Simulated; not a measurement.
# F₃HHfSe: single points with varied inputs

Aim: run F₃HHfSe under a spread of inputs, and see what each costs and gives.

The runs use an electronic-structure code, Gaussian basis; the settings change from run to run.

### Step 1. The geometry

The geometry comes from an earlier relaxation with PBE0-D4 in a triple-zeta def2 set; it is a stationary point. Hf takes a core potential in def2 sets; no spin-orbit term is included.

SMILES `[F][Hf]([F])([F])[SeH]`, 6 atoms, charge 0, spin multiplicity 1.

Atoms are counted from 1 here; the program's logs count them from 0.

Bond lengths: F1–Hf2 1.894 Å, Hf2–F3 1.890 Å, Hf2–F4 1.894 Å, Hf2–Se5 2.578 Å, Se5–H6 1.474 Å. Angles: F1–Hf2–F3 111.1°, F1–Hf2–F4 107.5°, F1–Hf2–Se5 110.1°, F3–Hf2–F4 111.2°, F3–Hf2–Se5 106.9°, F4–Hf2–Se5 110.1°, Hf2–Se5–H6 88.3°.

### Step 2. wB97M-V/def2-TZVPD

Options: atoms shaken by 0.08 Å.

Contents of in.yaml:

```yaml
crystal:
  periodic: [false, false, false]
  atoms:
    - {symbol: F, position_ang: [-0.800550, -1.271946, 1.345476]}
    - {symbol: Hf, position_ang: [0.489011, -0.523096, 0.050546]}
    - {symbol: F, position_ang: [2.255006, -0.698709, 0.512364]}
    - {symbol: F, position_ang: [-0.070328, -1.149529, -1.731158]}
    - {symbol: Se, position_ang: [-0.143476, 2.090254, -0.082798]}
    - {symbol: H, position_ang: [-1.532742, 1.797018, -0.270046]}
basis:
  gaussian: {orbitals: def2-TZVPD}
hamiltonian: {xc: {name: wB97M-V}}
```

Launch:

```
dft run in.yaml --threads 4 --pin off --events-out ev --progress --plain --max-ram 10444MiB
```

What it wrote, shortened:

```text
Functional definition: wB97M-V
  name "wB97M-V"
  cite "Mardirossian & Head-Gordon, J. Chem. Phys. 144, 214110 (2016) doi:10.1063/1.4952647"
  cite "Becke, J. Chem. Phys. 107, 8554 (1997) doi:10.1063/1.475007"
  cite "Vydrov & Van Voorhis, J. Chem. Phys. 133, 244103 (2010) doi:10.1063/1.3521275"
  # Of w^i u^j: cxij and so on, Table III.
[...]
  gx(w, u) = 1 - cx + cx01*u + cx10*w
  gss(w, u) = css00 + css04*u^4 + css10*w + css20*w^2 + css43*w^4*u^3
  gos(w, u) = cos00 + cos10*w + (cos20 + cos21*u)*w^2 + (cos60 + cos61*u)*w^6
[...]
      + integral(e_c_pw_mod_opposite_spin*gos(b97_w_opposite, b97_u_opposite)) + vv10(b, c)
1464 factors; their error is unknown
357 factors; integrals over basis functions are off by at most 3.1e-5 eV
[...]
mean field -74827.49969539 eV, -2749.8598939048 hartree, gradient 2.2e-5 eV, S^2 0.000000; 0 other end points of the search recorded, 0 dependent functions left out
reference -74827.49977744 eV, -2749.8598969199 hartree; 37, 37 occupied and 192, 192 virtual orbitals, 1464 factors
Total energy: -74827.49977744 eV, -2749.8598969199 hartree
```

Run time: 10 s. Hardware: 4 threads of Arm Neoverse V2, shared host; peak memory 0.74 GiB.

### Step 3. SVWN5/def2-TZVPD

Set apart from the defaults: multiplicity 3.

Contents of in.yaml:

```yaml
crystal:
  periodic: [false, false, false]
  atoms:
    - {symbol: F, position_ang: [-0.806586, -1.369732, 1.296832]}
    - {symbol: Hf, position_ang: [0.322375, -0.500380, 0.049301]}
    - {symbol: F, position_ang: [2.143708, -0.779863, 0.471131]}
    - {symbol: F, position_ang: [-0.094853, -1.181914, -1.667648]}
    - {symbol: Se, position_ang: [-0.081318, 2.044838, 0.112318]}
    - {symbol: H, position_ang: [-1.483315, 1.787061, -0.261934]}
basis:
  gaussian: {orbitals: def2-TZVPD}
magnetization: {spin_polarized: true, initial_magnetization: 2}
hamiltonian: {xc: {name: SVWN5}}
output: {forces: true}
```

Launched as before.

What it wrote, shortened:

```text
Functional definition: SVWN5
  name "SVWN5"
  cite "Dirac, Proc. Camb. Phil. Soc. 26, 376 (1930) doi:10.1017/S0305004100016108"
  cite "Slater, Phys. Rev. 81, 385 (1951) doi:10.1103/PhysRev.81.385"
  cite "Vosko, Wilk & Nusair, Can. J. Phys. 58, 1200 (1980) doi:10.1139/p80-159"
[...]
1432 factors; their error is unknown
[...]
mean field -74683.76933908 eV, -2744.5779007341 hartree, gradient 4.0e-6 eV, S^2 2.001484; 10 other end points of the search recorded, 0 dependent functions left out
[...]
reference -74683.76941179 eV, -2744.5779034063 hartree; 38, 36 occupied and 191, 193 virtual orbitals, 1432 factors
Total energy: -74683.76941179 eV, -2744.5779034063 hartree
Atom 0 at    -0.806586    -1.369732     1.296832 Å, force    -0.041086     0.117512     0.438235 eV/Å
Atom 1 at     0.322375    -0.500380     0.049301 Å, force     0.102015    -0.220838     0.056292 eV/Å
Atom 2 at     2.143708    -0.779863     0.471131 Å, force     0.737159    -0.570135     0.129500 eV/Å
Atom 3 at    -0.094853    -1.181914    -1.667648 Å, force     0.164754     0.164321    -0.413058 eV/Å
Atom 4 at    -0.081318     2.044838     0.112318 Å, force     2.210524     0.173870     0.577314 eV/Å
Atom 5 at    -1.483315     1.787061    -0.261934 Å, force    -3.173367     0.335270    -0.788283 eV/Å
Dipole moment:    -0.141280     0.481058    -0.005164 e Å
```

It took 8.5 s on 4 threads of Arm Neoverse V2, shared host; peak memory 0.52 GiB.

Largest force 3.287 eV/Å, dipole 2.41 D, ⟨S²⟩ 2.001.

### Step 4. CAM-B3LYP/def2-TZVP

This run has D3(BJ) dispersion.

Edit in.yaml of step 3 so:

```diff
@@ -10,5 +10,3 @@
 basis:
-  gaussian: {orbitals: def2-TZVPD}
-magnetization: {spin_polarized: true, initial_magnetization: 2}
-hamiltonian: {xc: {name: SVWN5}}
-output: {forces: true}
+  gaussian: {orbitals: def2-TZVP}
+hamiltonian: {xc: {name: CAM-B3LYP}, dispersion: d3bj}
```

Same command.

What it wrote, shortened:

```text
Functional definition: CAM-B3LYP
  name "CAM-B3LYP"
  cite "Yanai, Tew & Handy, Chem. Phys. Lett. 393, 51 (2004) doi:10.1016/j.cplett.2004.06.011"
  cite "Iikura, Tsuneda, Yanai & Hirao, J. Chem. Phys. 115, 3540 (2001) doi:10.1063/1.1383587"
  cite "Becke, Phys. Rev. A 38, 3098 (1988) doi:10.1103/PhysRevA.38.3098"
  cite "Lee, Yang & Parr, Phys. Rev. B 37, 785 (1988) doi:10.1103/PhysRevB.37.785"
  cite "Vosko, Wilk & Nusair, Can. J. Phys. 58, 1200 (1980) doi:10.1139/p80-159"
[...]
  # Exact exchange under (alpha + beta erf(omega r))/r, Becke's under what is left of 1/r.
[...]
1294 factors; their error is unknown
269 factors; integrals over basis functions are off by at most 9.2e-6 eV
[...]
mean field -74836.01109634 eV, -2750.1726821204 hartree, gradient 5.9e-5 eV, S^2 0.000000; 0 other end points of the search recorded, 0 dependent functions left out
reference -74836.01122427 eV, -2750.1726868218 hartree; 37, 37 occupied and 150, 150 virtual orbitals, 1294 factors
Total energy: -74836.12941495 eV, -2750.1770302490 hartree
```

Wall time 2.1 s (4 threads of Arm Neoverse V2, shared host); peak memory 0.46 GiB.

### Step 5. PBE0-DH/def2-SVPD

Set apart from the defaults: a grid of angular degree 47, high accuracy, the search for lower states set to full.

Edit in.yaml of step 4 so:

```diff
@@ -10,3 +10,5 @@
 basis:
-  gaussian: {orbitals: def2-TZVP}
-hamiltonian: {xc: {name: CAM-B3LYP}, dispersion: d3bj}
+  gaussian: {orbitals: def2-SVPD, final_grid: {core_spheres: 20, valence_spheres: 16, degree: 47}}
+hamiltonian: {xc: {name: PBE0-DH}}
+accuracy: high
+scf: {lower_state_search: full}
```

Same command.

What it wrote, shortened:

```text
Functional definition: PBE0-DH
  name "PBE0-DH"
  cite "Brémond & Adamo, J. Chem. Phys. 135, 024106 (2011) doi:10.1063/1.3604569"
  cite "Perdew, Burke & Ernzerhof, Phys. Rev. Lett. 77, 3865 (1996) doi:10.1103/PhysRevLett.77.3865"
[...]
2995 factors; integrals over basis functions are off by at most 4.9e-9 eV
[...]
mean field -74792.63220901 eV, -2748.5785374141 hartree, gradient 8.5e-8 eV, S^2 0.000000; 3 other end points of the search recorded, 0 dependent functions left out
12 core orbitals not correlated: weight in the atoms' cores, before any rotation towards them, 1.000 or more for the frozen orbitals, at most 0.000 for the correlated occupied ones
reference -74792.63221184 eV, -2748.5785375182 hartree; 25, 25 occupied and 116, 116 virtual orbitals, 2995 factors
second order -36.04542512 eV of doubles, -0.00000000 eV of singles
Total energy: -74797.13788998 eV, -2748.7441181358 hartree
```

Run time: 15 s. Hardware: 4 threads of Arm Neoverse V2, shared host; peak memory 0.82 GiB.

### Step 6. PBE/def2-SVPD

Options: atoms shaken by 0.08 Å.

Contents of in.yaml:

```yaml
crystal:
  periodic: [false, false, false]
  atoms:
    - {symbol: F, position_ang: [-0.853430, -1.501553, 1.170534]}
    - {symbol: Hf, position_ang: [0.229293, -0.571380, -0.074539]}
    - {symbol: F, position_ang: [2.091215, -0.692426, 0.454664]}
    - {symbol: F, position_ang: [-0.174157, -1.103646, -1.669185]}
    - {symbol: Se, position_ang: [-0.011024, 1.978874, 0.123203]}
    - {symbol: H, position_ang: [-1.506621, 1.728733, -0.120829]}
basis:
  gaussian: {orbitals: def2-SVPD}
hamiltonian: {xc: {name: PBE}}
output: {forces: true}
```

The command is unchanged.

What it wrote, shortened:

```text
Functional definition: PBE
  name "PBE"
  cite "Perdew, Burke & Ernzerhof, Phys. Rev. Lett. 77, 3865 (1996) doi:10.1103/PhysRevLett.77.3865"
  parent pbe
[...]
1390 factors; their error is unknown
[...]
mean field -74800.32977354 eV, -2748.8614176930 hartree, gradient 1.7e-5 eV, S^2 0.000000; 0 other end points of the search recorded, 0 dependent functions left out
[...]
reference -74800.32983816 eV, -2748.8614200678 hartree; 37, 37 occupied and 116, 116 virtual orbitals, 1390 factors
Total energy: -74800.32983816 eV, -2748.8614200678 hartree
Atom 0 at    -0.853430    -1.501553     1.170534 Å, force    -0.716370    -0.491624     0.568958 eV/Å
Atom 1 at     0.229293    -0.571380    -0.074539 Å, force     3.001925     2.924020     7.413086 eV/Å
Atom 2 at     2.091215    -0.692426     0.454664 Å, force    -0.148832    -0.231046    -0.330442 eV/Å
Atom 3 at    -0.174157    -1.103646    -1.669185 Å, force    -1.827734    -2.560736    -7.587077 eV/Å
Atom 4 at    -0.011024     1.978874     0.123203 Å, force    -1.027577     0.119071    -0.156660 eV/Å
Atom 5 at    -1.506621     1.728733    -0.120829 Å, force     0.718587     0.240314     0.092135 eV/Å
Dipole moment:    -0.191741    -0.085378    -0.254280 e Å
```

It took 1.9 s on 4 threads of Arm Neoverse V2, shared host.

Largest force 8.516 eV/Å, dipole 1.58 D.

### Step 7. PBE-QIDH/x2c-TZVPPall

Options: the search for lower states set to light.

Contents of in.yaml:

```yaml
crystal:
  periodic: [false, false, false]
  atoms:
    - {symbol: F, position_ang: [-0.806586, -1.369732, 1.296832]}
    - {symbol: Hf, position_ang: [0.322375, -0.500380, 0.049301]}
    - {symbol: F, position_ang: [2.143708, -0.779863, 0.471131]}
    - {symbol: F, position_ang: [-0.094853, -1.181914, -1.667648]}
    - {symbol: Se, position_ang: [-0.081318, 2.044838, 0.112318]}
    - {symbol: H, position_ang: [-1.483315, 1.787061, -0.261934]}
basis:
  gaussian: {orbitals: x2c-TZVPPall}
hamiltonian: {xc: {name: PBE-QIDH}}
scf: {lower_state_search: light}
output: {forces: true}
```

Same command.

What it wrote, shortened:

```text
Functional definition: PBE-QIDH
  name "PBE-QIDH"
  cite "Brémond, Sancho-García, Pérez-Jiménez & Adamo, J. Chem. Phys. 141, 031101 (2014) doi:10.1063/1.4890314"
  cite "Perdew, Burke & Ernzerhof, Phys. Rev. Lett. 77, 3865 (1996) doi:10.1103/PhysRevLett.77.3865"
[...]
1826 factors; integrals over basis functions are off by at most 8.1e-4 eV
[...]
mean field -484570.93747366 eV, -17807.6534981788 hartree, gradient 6.7e-6 eV, S^2 0.000000; 0 other end points of the search recorded, 0 dependent functions left out
35 core orbitals not correlated: weight in the atoms' cores, before any rotation towards them, 1.000 or more for the frozen orbitals, at most 0.000 for the correlated occupied ones
reference -484570.93749633 eV, -17807.6534990117 hartree; 32, 32 occupied and 185, 185 virtual orbitals, 1826 factors
second order -46.11178315 eV of doubles, -0.00000000 eV of singles
[...]
Total energy: -484586.30809071 eV, -17808.2183579367 hartree
Relativity: scalar
Atom 0 at    -0.806586    -1.369732     1.296832 Å, force     0.369151     0.256417    -0.392272 eV/Å
Atom 1 at     0.322375    -0.500380     0.049301 Å, force    -0.042354    -0.091876    -0.015359 eV/Å
Atom 2 at     2.143708    -0.779863     0.471131 Å, force    -0.573594     0.074043    -0.133902 eV/Å
Atom 3 at    -0.094853    -1.181914    -1.667648 Å, force     0.144652     0.197241     0.544183 eV/Å
Atom 4 at    -0.081318     2.044838     0.112318 Å, force    -0.184297    -0.444437    -0.076514 eV/Å
Atom 5 at    -1.483315     1.787061    -0.261934 Å, force     0.286441     0.008612     0.073865 eV/Å
Dipole moment:    -0.085499     0.056188    -0.019147 e Å
```

Run time: 28 s. Hardware: 4 threads of Arm Neoverse V2, shared host; peak memory 1.1 GiB.

Largest force 0.597 eV/Å, dipole 0.50 D.

### Step 8. SPW92/def2-SVP

Options: charge +1, multiplicity 2, restricted open-shell orbitals, atoms shaken by 0.15 Å, a grid of angular degree 23.

Contents of in.yaml:

```yaml
crystal:
  periodic: [false, false, false]
  atoms:
    - {symbol: F, position_ang: [-0.877172, -1.466430, 1.493202]}
    - {symbol: Hf, position_ang: [0.733640, -0.465923, -0.078246]}
    - {symbol: F, position_ang: [2.109582, -0.639654, 0.453351]}
    - {symbol: F, position_ang: [-0.141561, -1.112147, -1.440456]}
    - {symbol: Se, position_ang: [-0.026750, 2.123542, 0.044656]}
    - {symbol: H, position_ang: [-1.499798, 2.114191, -0.102902]}
basis:
  gaussian: {orbitals: def2-SVP, final_grid: {core_spheres: 8, valence_spheres: 7, degree: 23}}
total_charge: 1
magnetization: {spin_polarized: false, initial_magnetization: 1}
hamiltonian: {xc: {name: SPW92}}
output: {forces: true}
```

The command is unchanged.

What it wrote, shortened:

```text
Functional definition: SPW92
  name "SPW92"
  cite "Dirac, Proc. Camb. Phil. Soc. 26, 376 (1930) doi:10.1017/S0305004100016108"
  cite "Slater, Phys. Rev. 81, 385 (1951) doi:10.1103/PhysRev.81.385"
  cite "Perdew & Wang, Phys. Rev. B 45, 13244 (1992) doi:10.1103/PhysRevB.45.13244"
[...]
1162 factors; their error is unknown
[...]
mean field -74651.43396426 eV, -2743.3895976273 hartree, gradient 5.7e-6 eV, S^2 0.750000; 8 other end points of the search recorded, 0 dependent functions left out
[...]
reference -74651.43403082 eV, -2743.3896000733 hartree; 37, 36 occupied and 74, 75 virtual orbitals, 1162 factors
Total energy: -74651.43403082 eV, -2743.3896000733 hartree
Atom 0 at    -0.877172    -1.466430     1.493202 Å, force     2.786746     1.781707    -2.333250 eV/Å
Atom 1 at     0.733640    -0.465923    -0.078246 Å, force   -33.048668     5.963348    -2.975328 eV/Å
Atom 2 at     2.109582    -0.639654     0.453351 Å, force    31.854584    -4.743097    10.969727 eV/Å
Atom 3 at    -0.141561    -1.112147    -1.440456 Å, force    -1.941350    -2.993037    -5.762187 eV/Å
Atom 4 at    -0.026750     2.123542     0.044656 Å, force     0.609355     0.403518     0.250724 eV/Å
Atom 5 at    -1.499798     2.114191    -0.102902 Å, force    -0.260667    -0.412439    -0.149686 eV/Å
Dipole moment:     0.456698     0.690602    -0.266086 e Å
```

Run time: 3.2 s. Hardware: 4 threads of Arm Neoverse V2, shared host.

Largest force 34.023 eV/Å.

### Step 9. CCSD/def2-SVP

This run has high accuracy.

Contents of in.yaml:

```yaml
crystal:
  periodic: [false, false, false]
  atoms:
    - {symbol: F, position_ang: [-0.806586, -1.369732, 1.296832]}
    - {symbol: Hf, position_ang: [0.322375, -0.500380, 0.049301]}
    - {symbol: F, position_ang: [2.143708, -0.779863, 0.471131]}
    - {symbol: F, position_ang: [-0.094853, -1.181914, -1.667648]}
    - {symbol: Se, position_ang: [-0.081318, 2.044838, 0.112318]}
    - {symbol: H, position_ang: [-1.483315, 1.787061, -0.261934]}
basis:
  gaussian: {orbitals: def2-SVP}
hamiltonian: {xc: {name: HF}}
correlation: {method: ccsd}
accuracy: high
```

The command is unchanged.

What it wrote, shortened:

```text
Functional definition: HF
  name "HF"
  cite "Fock, Z. Phys. 61, 126 (1930) doi:10.1007/BF01340294"
  parent pbe
[...]
2273 factors; integrals over basis functions are off by at most 8.4e-9 eV
[...]
mean field -74721.95024310 eV, -2745.9810230768 hartree, gradient 1.8e-8 eV, S^2 0.000000; 0 other end points of the search recorded, 0 dependent functions left out
12 core orbitals not correlated: weight in the atoms' cores, before any rotation towards them, 1.000 or more for the frozen orbitals, at most 0.000 for the correlated occupied ones
reference -74721.95024310 eV, -2745.9810230768 hartree; 25, 25 occupied and 74, 74 virtual orbitals, 2273 factors
second order -27.75101665 eV of doubles, -0.00000000 eV of singles
cycle   1  -26.93489956 eV  change    8.2e-1 eV  update   1.6e-1
[...]
cycle  20  -27.79182931 eV  change   2.3e-10 eV  update   4.7e-9
Total energy: -74749.74207241 eV, -2747.0023539660 hartree
```

It took 15 s on 4 threads of Arm Neoverse V2, shared host; peak memory 1 GiB.

T1 0.015.

### Step 10. The runs in one table

| level | charge | multiplicity | geometry | functions | energy (eV) | time |
| --- | --- | --- | --- | --- | --- | --- |
| wB97M-V/def2-TZVPD | 0 | 1 | shaken | 229 | -74827.500 | 10 s |
| SVWN5/def2-TZVPD | 0 | 3 | relaxed | 229 | -74683.769 | 8.5 s |
| CAM-B3LYP/def2-TZVP | 0 | 1 | relaxed | 187 | -74836.129 | 2.1 s |
| PBE0-DH/def2-SVPD | 0 | 1 | relaxed | 153 | -74797.138 | 15 s |
| PBE/def2-SVPD | 0 | 1 | shaken | 153 | -74800.330 | 1.9 s |
| PBE-QIDH/x2c-TZVPPall | 0 | 1 | relaxed | 252 | -484586.308 | 28 s |
| SPW92/def2-SVP | 1 | 2 | shaken | 111 | -74651.434 | 3.2 s |
| CCSD/def2-SVP | 0 | 1 | relaxed | 111 | -74749.742 | 15 s |

### Step 11. What came out

| quantity | value |
| --- | --- |
| runs | 8 |
| quickest | PBE/def2-SVPD, 1.9 s |
| slowest | PBE-QIDH/x2c-TZVPPall, 28 s |
| spread of total energies, same state and geometry | 409836.6 eV |

**Reading.** Run time spans a factor of 15, from PBE/def2-SVPD to PBE-QIDH/x2c-TZVPPall. The jobs differ in tasks and options as well as level. The totals spread over 409837 eV; they can't be compared across methods or bases. Some of these runs are scalar-relativistic and others not, which shifts the totals of all-electron atoms past neon by eV; core potentials, where a basis has them, take the core out of the total altogether. At the PBE0-D4/def2-TZVP geometry and in the same state, runs without warnings or point charges leave forces up to 0.60 eV/Å (PBE-QIDH/x2c-TZVPPall), against 8.5 eV/Å where the atoms were moved.
